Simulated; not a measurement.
# NaTiO2: structure types compared

Which of 2 starting structures gives the lowest energy for NaTiO2? Each is relaxed alike.

Method: DFT PBE, scalar-relativistic, plane waves, PAW.

1 further run of the same task is left out (it didn't finish).

## Step 1: The structure to begin with

The structure is trigonal, space group R-3m (No. 166). Conventional cell: a = 3.013 Å, b = 3.013 Å, c = 16.197 Å, α = 90.00°, β = 90.00°, γ = 120.00°. Around Na (site symmetry -3m) lie 6 O at 2.35 Å. Ti (site symmetry -3m) is surrounded by 6 O at 2.07 Å. O (site symmetry 3m) has 3 Ti at 2.07 Å and 3 Na at 2.35 Å in its first shell of neighbours.

Structure file:

```
Na Ti O
1.0
     1.50659    0.86983    5.39905
    -1.50659    0.86983    5.39905
     0.00000   -1.73966    5.39905
Na Ti O
1 1 2
Cartesian
  0.0000 0.0000 0.0000
  0.0000 0.0000 8.0986
  0.0000 0.0000 12.3714
  0.0000 0.0000 3.8257
```

This is candidate A: structure listed in a database for this formula (R-3m, No. 166).

## Step 2: Quick check of gap, pressure and forces (candidate A)

Input file input.yaml:

```yaml
crystal:
  lattice:
    - [1.50659145, 0.8698309792, 5.3990454898]
    - [-1.50659145, 0.8698309792, 5.3990454898]
    - [0.0, -1.7396619585, 5.3990454898]
  atoms:
    - { symbol: Na, position: [0.0, 0.0, 0.0] }
    - { symbol: Ti, position: [0.5, 0.5, 0.5], spin: 1.0 }
    - { symbol: O, position: [0.76380361, 0.76380361, 0.76380361] }
    - { symbol: O, position: [0.23619639, 0.23619639, 0.23619639] }
basis:
  ecutwfc: 420
kpoints:
  mp_grid: { grid: [6, 6, 6] }
hamiltonian:
  xc: pbe
scf:
  occupations: { method: gaussian, width: 0.1 }
  lower_state_search: "off"
output:
  forces: true
  stress: true
  eigenvalues: true
  populations: true
magnetization:
  spin_polarized: true
```

Run with:

```bash
> dft run input.yaml --threads 1 --pin off --max-ram 2560MiB --backend cpu --events-out ev --progress --plain --runs-dir out
```

What it wrote (excerpt; [...] marks lines left out):

```text
Warning: RAYON_NUM_THREADS=1 ignored (pool sized by the plan → 1); use --threads N
[...]
Pseudopotentials: kind: paw
Pseudopotential: Na, paw, valence charge 9, recommended cutoff 420 eV (normal), Na.paw
Pseudopotential: Ti, paw, valence charge 12, recommended cutoff 420 eV (normal), Ti.paw
Pseudopotential: O, paw, valence charge 6, recommended cutoff 420 eV (normal), O.paw
Functional definition: PBE
[...]
Crystal: 4 atoms, lattice volume = 42.452 Å³
Basis set: ecut = 420 eV, 799 PW (Γ), FFT grids on a1−a3, a2−a3, a3, exchange–correlation on 48×48×80 points (8 copies of the dense FFT grid, shifted against one another)
Bands: 21, of which v1, the nominal top of the filled ones, is band 17 counted from 1 (16 counted from 0)
[...]
Fermi energy:    11.815667 eV
[...]
--- Forces (eV/Å), atoms counted from 1 ---
  atom   1  Na    -0.00000000    -0.00000000     0.00000000
  atom   2  Ti    -0.00000000     0.00000000    -0.00000000
  atom   3  O     -0.00000000     0.00000000    -0.06620759
  atom   4  O      0.00000000    -0.00000000     0.06620759
[...]
--- Stress (GPa, compression-positive) ---
        1.277231       0.000000       0.000000
        0.000000       1.277231      -0.000000
        0.000000      -0.000000       4.955232
  P = ⅓ Tr σ = 2.5032 GPa (25.032 kbar)
--- Band table (eV; the first three rows and the last of 64) ---
[... band rows left out ...]
[...]
--- Löwdin populations: 4 sites ---
  site symbol       q [e]    m [muB]
     0     Na      8.2664     0.0038
     1     Ti     10.9089     0.6346
     2      O      6.8503     0.0089
     3      O      6.8503     0.0089
  spilling = 0.003759 (of n_electrons = 33.000000)
```

It took 7.1 s on 1 thread of Arm Neoverse V1, shared host; peak memory 0.32 GiB.

By site:

| atom | moment in the atom's sphere (μB) | Löwdin electrons |
| --- | --- | --- |
| Na1 | 0.00 | 8.27 |
| Ti2 | 0.43 | 10.91 |
| O3 | 0.01 | 6.85 |
| O4 | 0.01 | 6.85 |

The probe gives pressure 2.5 GPa, largest force 0.07 eV/Å, gap on this mesh none (metal). By this gap the next run takes a mesh of 18×18×18.

## Step 3: The relaxation (candidate A)

Edit input.yaml of step 2 so:

```diff
@@ -7,3 +7,3 @@
     - { symbol: Na, position: [0.0, 0.0, 0.0] }
-    - { symbol: Ti, position: [0.5, 0.5, 0.5], spin: 1.0 }
+    - { symbol: Ti, position: [0.5, 0.5, 0.5], spin: 0.48 }
     - { symbol: O, position: [0.76380361, 0.76380361, 0.76380361] }
@@ -13,3 +13,3 @@
 kpoints:
-  mp_grid: { grid: [6, 6, 6] }
+  mp_grid: { grid: [18, 18, 18] }
 hamiltonian:
@@ -18,3 +18,2 @@
   occupations: { method: gaussian, width: 0.1 }
-  lower_state_search: "off"
 output:
@@ -26 +25,6 @@
   spin_polarized: true
+relax:
+  adjacent_minimum: "off"
+  f_tol: 0.01
+  max_steps: 80
+  cell: { stress_tol: 0.05 }
```

Run with:

```bash
> dft run input.yaml --threads 1 --pin off --max-ram 2560MiB --backend cpu --events-out ev --progress --plain --runs-dir out
```

What it wrote:

```text
Warning: RAYON_NUM_THREADS=1 ignored (pool sized by the plan → 1); use --threads N
basis.fft_grid_basis auto: the FFT boxes are laid along the combinations [[1, 0, -1], [0, 1, -1], [0, 0, 1]] of the cell's own vectors, 3.013, 3.013 and 5.672 Å long. The dense box has 24×24×40 points. Along the cell's own vectors, as sized, it would have 40×40×40, 2.78 times as many. Of the 12 symmetry operations that the crystal satisfies within crystal.symmetry.tolerance (time reversal apart; of a slab, those that keep its plane) the dense box along the cell's own vectors carries 12, and the one as laid loses 8 of those. basis.fft_grid_basis: typed keeps the cell's own vectors: state it where this run's energies or levels are differenced outside the engine with another run's, or held beside a run that keeps those vectors.
Engine: dft, aarch64-unknown-linux-gnu
Pseudopotentials: kind: paw
Pseudopotential: Na, paw, valence charge 9, recommended cutoff 420 eV (normal), Na.paw
Pseudopotential: Ti, paw, valence charge 12, recommended cutoff 420 eV (normal), Ti.paw
Pseudopotential: O, paw, valence charge 6, recommended cutoff 420 eV (normal), O.paw
Functional definition: PBE
  parameter kappa = 0.804
  parameter beta = 0.06672455060314922
  exchange = pbe_x(kappa = kappa, mu = beta*pi^2/3)
  correlation = pbe_c(beta = beta)
Crystal: 4 atoms, lattice volume = 42.452 Å³
Basis set: ecut = 420 eV, 799 PW (Γ), FFT grids on a1−a3, a2−a3, a3, exchange–correlation on 48×48×80 points (8 copies of the dense FFT grid, shifted against one another)
Bands: 21, of which v1, the nominal top of the filled ones, is band 17 counted from 1 (16 counted from 0)
Symmetry: 12 space group operations
Space group: R-3m (ITA 166), of the structure as read, at distance tolerance 3.5e-5 Å
Magnetic group: BNS 166.97 (UNI 1327), of the structure as read, at distance tolerance 3.5e-5 Å
k-points: 580 of 5832
Non-local potential: Na, projectors of the file, l = 0: 3, l = 1: 2, l = 2: 1
Non-local potential: Ti, projectors of the file, l = 0: 3, l = 1: 2, l = 2: 3, l = 3: 1
Non-local potential: O, projectors of the file, l = 0: 2, l = 1: 2, l = 2: 1
PAW form: soft (Blöchl's): semilocal exchange-correlation on the pseudo side does not see the compensation charge
PAW one-centre angular grid: Na, 110 points (default); XC on 64 Gauss nodes
PAW one-centre angular grid: Ti, 590 points (default); XC on 64 Gauss nodes
PAW one-centre angular grid: O, 110 points (default); XC on 64 Gauss nodes
Initial density: superposition of atomic densities (chi_scale 0.1, normalization cell, long waves kept (reshape's long-wave potential 0.11 eV rms))
Starting moments: Σ|m| = 0.48 μB on 1 of 4 sites
Initial wavefunctions: pseudopotential atomic-orbital guess
Functional: x = pbe(κ = 0.804, μ = 0.2195149727645171), c = pbe(β = 0.06672455060314922)
SCF iter   1: F=—  HF=-5126.102497 eV  |F-HF|=—  |Δ(HF+E_count)|=         —  Δρ=3.47e-2 (↑3.43e-2 ↓3.47e-2)  dr2=1.20e0  dr2_m=5.63e-3  M=0.422 μB ∫|m|=0.434 μB  β_m=0.30  ethr=3.10e-3  ⟨swp⟩=4.7  Hψ=94279  notcnv=0
Mixer restart at iter 1: flushing history
preconditioner: auto → Kerker (q_TF=auto, 2.616 Å⁻¹)  [metal: Δε(μ)=0.002 eV  Ē_g=10.638 eV  σ=0.100 eV  W_gap=0.01  n_scr=16 (ndim 8)  ℏωp=23.5 eV  f_vac=0.000  D(μ)=2.39/eV (n_scr^D=28)]
spin=Collinear: Kerker preconditioning applied to the charge; magnetization (m = ρ↑ − ρ↓) channel mixes plain (no charge-response kernel on spin).
SCF iter   2: F=—  HF=-5125.879514 eV  |F-HF|=—  |Δ(HF+E_count)|=   2.23e-1  Δρ=2.35e-2 (↑2.31e-2 ↓2.35e-2)  dr2=6.21e-1  dr2_m=3.10e-3  M=0.425 μB ∫|m|=0.435 μB  β_m=0.60  ethr=3.10e-3  ⟨swp⟩=2.0  Hψ=36039  notcnv=0  defer=73
SCF iter   3: F=—  HF=-5125.748959 eV  |F-HF|=—  |Δ(HF+E_count)|=   1.31e-1  Δρ=5.66e-3 (↑5.50e-3 ↓5.66e-3)  dr2=5.23e-2  dr2_m=1.48e-4  M=0.438 μB ∫|m|=0.444 μB  β_m=0.78  ethr=1.88e-3  ⟨swp⟩=2.0  Hψ=47419  notcnv=0  defer=73
SCF iter   4: F=—  HF=-5125.753904 eV  |F-HF|=—  |Δ(HF+E_count)|=         —  Δρ=3.24e-3 (↑2.92e-3 ↓3.24e-3)  dr2=6.19e-3  dr2_m=1.90e-3  M=0.505 μB ∫|m|=0.511 μB  β_m=0.78  ethr=1.59e-4  ⟨swp⟩=2.1  Hψ=39627  notcnv=0  defer=73
Mixer restart at iter 4: flushing history
SCF iter   5: F=—  HF=-5125.755357 eV  |F-HF|=—  |Δ(HF+E_count)|=   1.45e-3  Δρ=2.26e-3 (↑2.26e-3 ↓1.81e-3)  dr2=1.53e-3  dr2_m=1.24e-3  M=0.540 μB ∫|m|=0.547 μB  β_m=0.89  ethr=1.88e-5  ⟨swp⟩=2.0  Hψ=34635  notcnv=0  defer=73
SCF iter   6: F=—  HF=-5125.756108 eV  |F-HF|=—  |Δ(HF+E_count)|=   7.51e-4  Δρ=1.55e-3 (↑1.41e-3 ↓1.55e-3)  dr2=6.57e-4  dr2_m=6.81e-4  M=0.572 μB ∫|m|=0.579 μB  β_m=0.57  ethr=4.63e-6  ⟨swp⟩=2.0  Hψ=33955  notcnv=0  defer=73
SCF iter   7: F=—  HF=-5125.756505 eV  |F-HF|=—  |Δ(HF+E_count)|=   3.97e-4  Δρ=9.25e-4 (↑9.25e-4 ↓7.77e-4)  dr2=3.70e-5  dr2_m=2.74e-4  M=0.615 μB ∫|m|=0.624 μB  β_m=0.97  ethr=1.99e-6  ⟨swp⟩=2.1  Hψ=38827  notcnv=0  defer=73
SCF iter   8: F=—  HF=-5125.756623 eV  |F-HF|=—  |Δ(HF+E_count)|=   1.18e-4  Δρ=1.93e-4 (↑1.93e-4 ↓1.52e-4)  dr2=4.68e-5  dr2_m=1.93e-6  M=0.672 μB ∫|m|=0.684 μB  β_m=0.92  ethr=1.12e-7  ⟨swp⟩=2.5  Hψ=45895  notcnv=0  defer=73
SCF iter   9: F=—  HF=-5125.756616 eV  |F-HF|=—  |Δ(HF+E_count)|=   7.12e-6  Δρ=4.56e-5 (↑4.56e-5 ↓4.41e-5)  dr2=3.38e-6  dr2_m=5.21e-8  M=0.669 μB ∫|m|=0.680 μB  β_m=0.93  ethr=1.12e-7  ⟨swp⟩=2.0  Hψ=42132  notcnv=0  defer=73
SCF iter  10: F=—  HF=-5125.756617 eV  |F-HF|=—  |Δ(HF+E_count)|=   1.00e-6  Δρ=2.43e-5 (↑1.75e-5 ↓2.43e-5)  dr2=3.65e-7  dr2_m=1.06e-7  M=0.667 μB ∫|m|=0.679 μB  β_m=0.96  ethr=1.03e-8  ⟨swp⟩=2.0  Hψ=42275  notcnv=0  defer=73
SCF iter  11: F=—  HF=-5125.756617 eV  |F-HF|=—  |Δ(HF+E_count)|=  8.69e-10  Δρ=8.50e-6 (↑8.16e-6 ↓8.50e-6)  dr2=4.10e-8  dr2_m=2.15e-8  M=0.668 μB ∫|m|=0.680 μB  β_m=0.98  ethr=1.11e-9  ⟨swp⟩=2.0  Hψ=41339  notcnv=0  defer=73
SCF iter  12: F=—  HF=-5125.756617 eV  |F-HF|=—  |Δ(HF+E_count)|=   2.40e-8  Δρ=3.58e-6 (↑3.58e-6 ↓1.69e-6)  dr2=2.31e-8  dr2_m=1.09e-9  M=0.668 μB ∫|m|=0.680 μB  β_m=0.99  ethr=1.24e-10  ⟨swp⟩=2.0  Hψ=43626  notcnv=0  defer=73
iter 13 did not close the SCF: its close was put off until two iterations running show no level that it waits for move by more than its bar (scf_convergence_deferred on its scf_iter line)
SCF iter  13: F=-5125.756617 eV  HF=-5125.756617 eV  |F-HF|=1.45e-9  |Δ(HF+E_count)|=  5.59e-10  Δρ=2.02e-6 (↑2.02e-6 ↓9.30e-7)  dr2=2.79e-9  dr2_m=3.39e-10  M=0.668 μB ∫|m|=0.680 μB  β_m=0.95  ethr=6.99e-11  ⟨swp⟩=2.3  Hψ=74592  notcnv=0
iter 14 did not close the SCF: its close was put off until two iterations running show no level that it waits for move by more than its bar (scf_convergence_deferred on its scf_iter line)
SCF iter  14: F=-5125.756617 eV  HF=-5125.756617 eV  |F-HF|=2.98e-10  |Δ(HF+E_count)|=  1.95e-10  Δρ=6.68e-7 (↑6.68e-7 ↓4.73e-7)  dr2=5.71e-10  dr2_m=2.43e-11  M=0.668 μB ∫|m|=0.680 μB  β_m=0.97  ethr=8.45e-12  ⟨swp⟩=1.0  Hψ=72636  notcnv=0
SCF iter  15: F=-5125.756617 eV  HF=-5125.756617 eV  |F-HF|=7.91e-11  |Δ(HF+E_count)|=  2.46e-11  Δρ=2.93e-7 (↑2.93e-7 ↓2.17e-7)  dr2=1.33e-10  dr2_m=2.88e-12  M=0.668 μB ∫|m|=0.680 μB  ethr=1.73e-12  ⟨swp⟩=1.0  Hψ=70217  notcnv=0
the search or the solves at the SCF's close seem to have found levels that the self-consistency loop had missed (the run counts 2). By its estimate they hold under 1e-12 electrons; where the run keeps them, the occupations were computed again with them
SCF 1 converged in 15 iterations: F = -5125.756617 eV  dr2 = 1.33e-10
relax step   1: F+E_penalty+E_count = -5125.75661708 eV  Δ(F+E_penalty+E_count) = +0.000e0 eV  max|allowed force component| = 7.693e-2 eV/Å  Δτ_max = 0.0000 Å  P = +2.565 GPa  Ω = 42.452 Å³  (15 SCF iters, dr2 threshold 1.00e-7 eV, accepted)
[... from here on, the SCF cycles and remarks between the steps are left out ...]
relax step   2: F+E_penalty+E_count = -5125.76954845 eV  Δ(F+E_penalty+E_count) = -1.293e-2 eV  max|allowed force component| = 4.531e-2 eV/Å  Δτ_max = 0.0002 Å  P = +0.210 GPa  Ω = 42.879 Å³  energy of the carried Pulay correction = -1.485e-3 eV  (15 SCF iters, dr2 threshold 4.00e-7 eV, accepted)
relax step   3: F+E_penalty+E_count = -5125.76716296 eV  Δ(F+E_penalty+E_count) = +2.385e-3 eV  max|allowed force component| = 1.184e-1 eV/Å  Δτ_max = 0.0056 Å  P = +0.012 GPa  Ω = 42.828 Å³  energy of the carried Pulay correction = -1.308e-3 eV  (9 SCF iters, dr2 threshold 4.00e-7 eV, rejected (line search))
relax step   4: F+E_penalty+E_count = -5125.77068760 eV  Δ(F+E_penalty+E_count) = -1.139e-3 eV  max|allowed force component| = 3.593e-3 eV/Å  Δτ_max = 0.0012 Å  P = +0.075 GPa  Ω = 42.894 Å³  energy of the carried Pulay correction = -1.536e-3 eV  (12 SCF iters, accepted)
relax step   5: F+E_penalty+E_count = -5125.77064442 eV  Δ(F+E_penalty+E_count) = +4.318e-5 eV  max|allowed force component| = 2.424e-3 eV/Å  Δτ_max = 0.0003 Å  P = +0.037 GPa  Ω = 42.909 Å³  energy of the carried Pulay correction = -1.587e-3 eV  (6 SCF iters, dr2 threshold 2.88e-8 eV, accepted)
relax step   6: F+E_penalty+E_count = -5125.77304573 eV  Δ(F+E_penalty+E_count) = -2.401e-3 eV  max|allowed force component| = 2.948e-3 eV/Å  Δτ_max = 0.0000 Å  P = +0.131 GPa  Ω = 42.909 Å³  stress off target by 3.19e-1 GPa  SCF on the basis re-selected at this cell (its energy is not comparable with the rows above)  (7 SCF iters)
relax step   7: F+E_penalty+E_count = -5125.77300995 eV  Δ(F+E_penalty+E_count) = +3.578e-5 eV  max|allowed force component| = 3.344e-4 eV/Å  Δτ_max = 0.0008 Å  P = +0.088 GPa  Ω = 42.935 Å³  energy of the carried Pulay correction = -9.206e-5 eV  (7 SCF iters, dr2 threshold 2.54e-7 eV, accepted)
relax step   8: F+E_penalty+E_count = -5125.77293062 eV  Δ(F+E_penalty+E_count) = +7.933e-5 eV  max|allowed force component| = 6.264e-4 eV/Å  Δτ_max = 0.0003 Å  P = +0.014 GPa  Ω = 42.960 Å³  energy of the carried Pulay correction = -1.798e-4 eV  (9 SCF iters, dr2 threshold 2.73e-8 eV, accepted)
relax step   9: F+E_penalty+E_count = -5125.77311644 eV  Δ(F+E_penalty+E_count) = -1.858e-4 eV  max|allowed force component| = 6.205e-4 eV/Å  Δτ_max = 0.0000 Å  P = +0.016 GPa  Ω = 42.960 Å³  stress off target by 1.76e-2 GPa  SCF on the basis re-selected at this cell (its energy is not comparable with the rows above)  (8 SCF iters)
basis re-selected at this cell: Δ(F+E_penalty+E_count) = -1.858e-4 eV, ΔP = +0.002 GPa vs the last step (what re-selecting the basis moved, of the pressure what is left beyond the Pulay correction that the steps carried, after the strain that the cell walked since its last selection, with what the two solves' SCF thresholds leave and, on support functions, any second-order correction that the steps lacked; it is no measure of the basis error at this ecutwfc). The dense FFT grid was sized anew with the basis: this SCF ran on 20×20×40 points, the steps before it on 24×24×40, so part of this shift can come from that change (see relax.cell in the input reference). This SCF's stress stands 1.76e-2 GPa from its target on what of the cell is left free (relax.cell.stress_tol is 5.00e-2 GPa) and its largest allowed force component is 6.21e-4 eV/Å (relax.f_tol is 1.00e-2 eV/Å): within both
SCF converged after 8 iterations
Magnetization: -0.0000 μB (16.5000 up, 16.5000 down)
Absolute magnetization: 0.0000 μB (∫|ρ↑−ρ↓|, with the PAW one-centre terms)
Spin contamination: 0.0000 ħ² per cell (⟨S²⟩ above its minimum at these occupations)
Per-site moments (μB) at R_I (Å): [(-5.60311438785195e-10, 0.9753748077717985), (-2.513309998820551e-7, 0.857398826554449), (-7.333280962901848e-9, 0.857398826554449), (-7.333280954597109e-9, 0.8573988265544495)]
Free energy (F): -5125.773116 eV
Harris-Foulkes:  -5125.773116 eV  (|F-HF|=1.27e-11)
Internal energy: -5125.762526 eV  (E = F + TS)
E sigma→0 (E₀):  -5125.767821 eV
Entropy (-TS):   -0.010590 eV (-2.648 meV/atom)
Fermi energy:    11.632510 eV
--- Per-component energies (eV) ---
  E_band       = -339.064115
  E_kinetic    = 746.457310
  E_local      = -2533.834201  (includes V_loc(G=0)·N_el)
  E_nonlocal   = 217.574004
  E_hartree    = 937.262285
  E_xc         = -286.613098
  E_vxc        = -363.858645  (∫ρ·V_xc dr)
  E_paw        = -1625.720869  (= ΣΔE_a)
  E_vpaw       = -279.932139  (= ΣTr[D̂ρ^β])
  E_aug_tail   = 0.005018  (compensation charges beyond the density's cutoff)
  E_ewald      = -2580.892975
  E_smearing   = -0.010590  (= −TS)
  E_closure    = 0.000000  (closes the sum)
  Σ components = -5125.773116   (vs F -5125.773116, Δ=0.00e0)
--- Forces (eV/Å), atoms counted from 1 ---
  atom   1  Na     0.00000000    -0.00000000     0.00000000
  atom   2  Ti     0.00000000     0.00000000    -0.00000000
  atom   3  O      0.00000000     0.00000000    -0.00062050
  atom   4  O      0.00000000    -0.00000000     0.00062050
  max |Σ_I F_I| component: 1.06e-30 eV/Å
--- Stress (GPa, compression-positive) ---
        0.015236       0.000000       0.000000
        0.000000       0.015236      -0.000000
        0.000000      -0.000000       0.017571
  P = ⅓ Tr σ = 0.0160 GPa (0.160 kbar)
--- Band table (eV; the first three rows and the last of 1160) ---
  k-point 0 ↑: bands = ["-46.6941", "-41.0742", "-22.9583", "-22.7735", "-22.7735", "-13.0369", "-12.9176", "-12.9176", "-8.8108", "-7.6031", "3.9998", "5.9480", "5.9480", "7.3864", "7.9925", "7.9925", "11.8526", "11.8526", "12.2729", "13.6097", "14.5707"]
  k-point 1 ↑: bands = ["-46.6921", "-41.0734", "-22.9543", "-22.7896", "-22.7766", "-13.0341", "-12.9262", "-12.9192", "-8.7760", "-7.6126", "4.0530", "5.8633", "5.9639", "7.4438", "7.8247", "7.9439", "11.8464", "11.9069", "12.2893", "13.7405", "14.5098"]
  k-point 2 ↑: bands = ["-46.6863", "-41.0713", "-22.9430", "-22.8359", "-22.7858", "-13.0260", "-12.9509", "-12.9237", "-8.6765", "-7.6390", "4.2061", "5.6684", "6.0079", "7.3850", "7.5551", "7.8151", "11.8070", "12.0541", "12.3497", "13.9813", "14.5052"]
  k-point 579 ↓: bands = ["-46.6941", "-41.0742", "-22.9575", "-22.7735", "-22.7735", "-13.0568", "-12.9176", "-12.9176", "-8.6029", "-7.8191", "4.7072", "5.9788", "5.9788", "6.2101", "7.9351", "7.9351", "11.8623", "11.8623", "12.4414", "14.6092", "14.6092"]
--- Relaxed structure (7 steps of the walk, 6 accepted, 2 SCFs on fresh bases) ---
  F+E_penalty+E_count = -5125.77311644 eV   max|allowed force component| = 6.205e-4 eV/Å   (the final SCF, on the basis selected at the relaxed cell)
  cell:  # Å, volume = 42.9605 Å³
    - [1.4960601844091221, 0.8637507501753836, 5.540901451939387]
    - [-1.4960601844091221, 0.8637507501753836, 5.540901451939387]
    - [-1.2958904248218205e-34, -1.7275015004020806, 5.540901451931388]
  atoms:
    - { symbol: Na, position: [-8.367236505641145e-22, -8.367236505634704e-22, -8.367236506956208e-22] }
    - { symbol: Ti, position: [0.5000000000000001, 0.5000000000000001, 0.5000000000000001] }
    - { symbol: O, position: [0.7637966108320975, 0.7637966108320975, 0.7637966108320974] }
    - { symbol: O, position: [0.23620338916790273, 0.23620338916790273, 0.23620338916790273] }
--- Löwdin populations: 4 sites ---
  site symbol       q [e]    m [muB]
     0     Na      8.2650    -0.0000
     1     Ti     10.9142    -0.0000
     2      O      6.8477    -0.0000
     3      O      6.8477    -0.0000
  spilling = 0.003801 (of n_electrons = 33.000000)
```

It took 14 min on 1 thread of Arm Neoverse V1, shared host; peak memory 1 GiB.

Step by step:

```csv
step,E - E(step 1) (eV/cell),largest force component (eV/Å),pressure (GPa),volume (Å³)
1,0.0000,0.0769,2.57,42.45
2,-0.0129,0.0453,0.21,42.88
3,-0.0105,0.1184,0.01,42.83
4,-0.0141,0.0036,0.07,42.89
5,-0.0140,0.0024,0.04,42.91
6,-0.0164,0.0029,0.13,42.91
7,-0.0164,0.0003,0.09,42.94
8,-0.0163,0.0006,0.01,42.96
9,-0.0165,0.0006,0.02,42.96
```

Step 1 is the start. Steps 6, 9 each repeat the geometry before them on a plane-wave basis chosen anew, so the energy can jump there without any move. Step 3 was tried and not accepted.

Lengths and angles in the start's conventional setting:

|  | before | after | change |
| --- | --- | --- | --- |
| a (Å) | 3.013 | 2.992 | -0.7 % |
| b (Å) | 3.013 | 2.992 | -0.7 % |
| c (Å) | 16.197 | 16.623 | +2.6 % |
| volume (Å³/atom) | 10.61 | 10.74 | +1.2 % |
| shortest distance (Å) | 2.072 | 2.079 | +0.3 % |
| space group (0.01 Å) | R-3m | R-3m | same |

The run keeps the 12 symmetry operations of the start, so it could not have lowered the symmetry.

By site:

| atom | Löwdin electrons |
| --- | --- |
| Na1 | 8.27 |
| Ti2 | 10.91 |
| O3 | 6.85 |
| O4 | 6.85 |

## Step 4: Candidate B: structure listed in a database for this formula (Fd-3m, No. 227)

Symmetry: Fd-3m, No. 227, cubic system. The conventional cell has a = 8.817 Å, b = 8.817 Å, c = 8.817 Å, α = 90.00°, β = 90.00°, γ = 90.00°. Around Na (site symmetry -3m) lie 6 O at 2.33 Å. Around Ti (site symmetry -3m) lie 6 O at 2.09 Å. Around O (site symmetry 3m) lie 3 Ti at 2.09 Å and 3 Na at 2.33 Å.

```cif
data_structure
_symmetry_space_group_name_H-M 'Fd-3m:1'
_symmetry_Int_Tables_number 227
_cell_length_a 8.8173
_cell_length_b 8.8173
_cell_length_c 8.8173
_cell_angle_alpha 90.000
_cell_angle_beta 90.000
_cell_angle_gamma 90.000
_cell_volume 685.51
loop_
_atom_site_label
_atom_site_type_symbol
_atom_site_symmetry_multiplicity
_atom_site_Wyckoff_symbol
_atom_site_fract_x
_atom_site_fract_y
_atom_site_fract_z
_atom_site_occupancy
Na1 Na 16 d 0.37500 0.87500 0.12500 1
Ti1 Ti 16 c 0.62500 0.87500 0.37500 1
O1 O 32 e 0.36123 0.13877 0.13877 1
```

(Continued in part 2 of 3.)
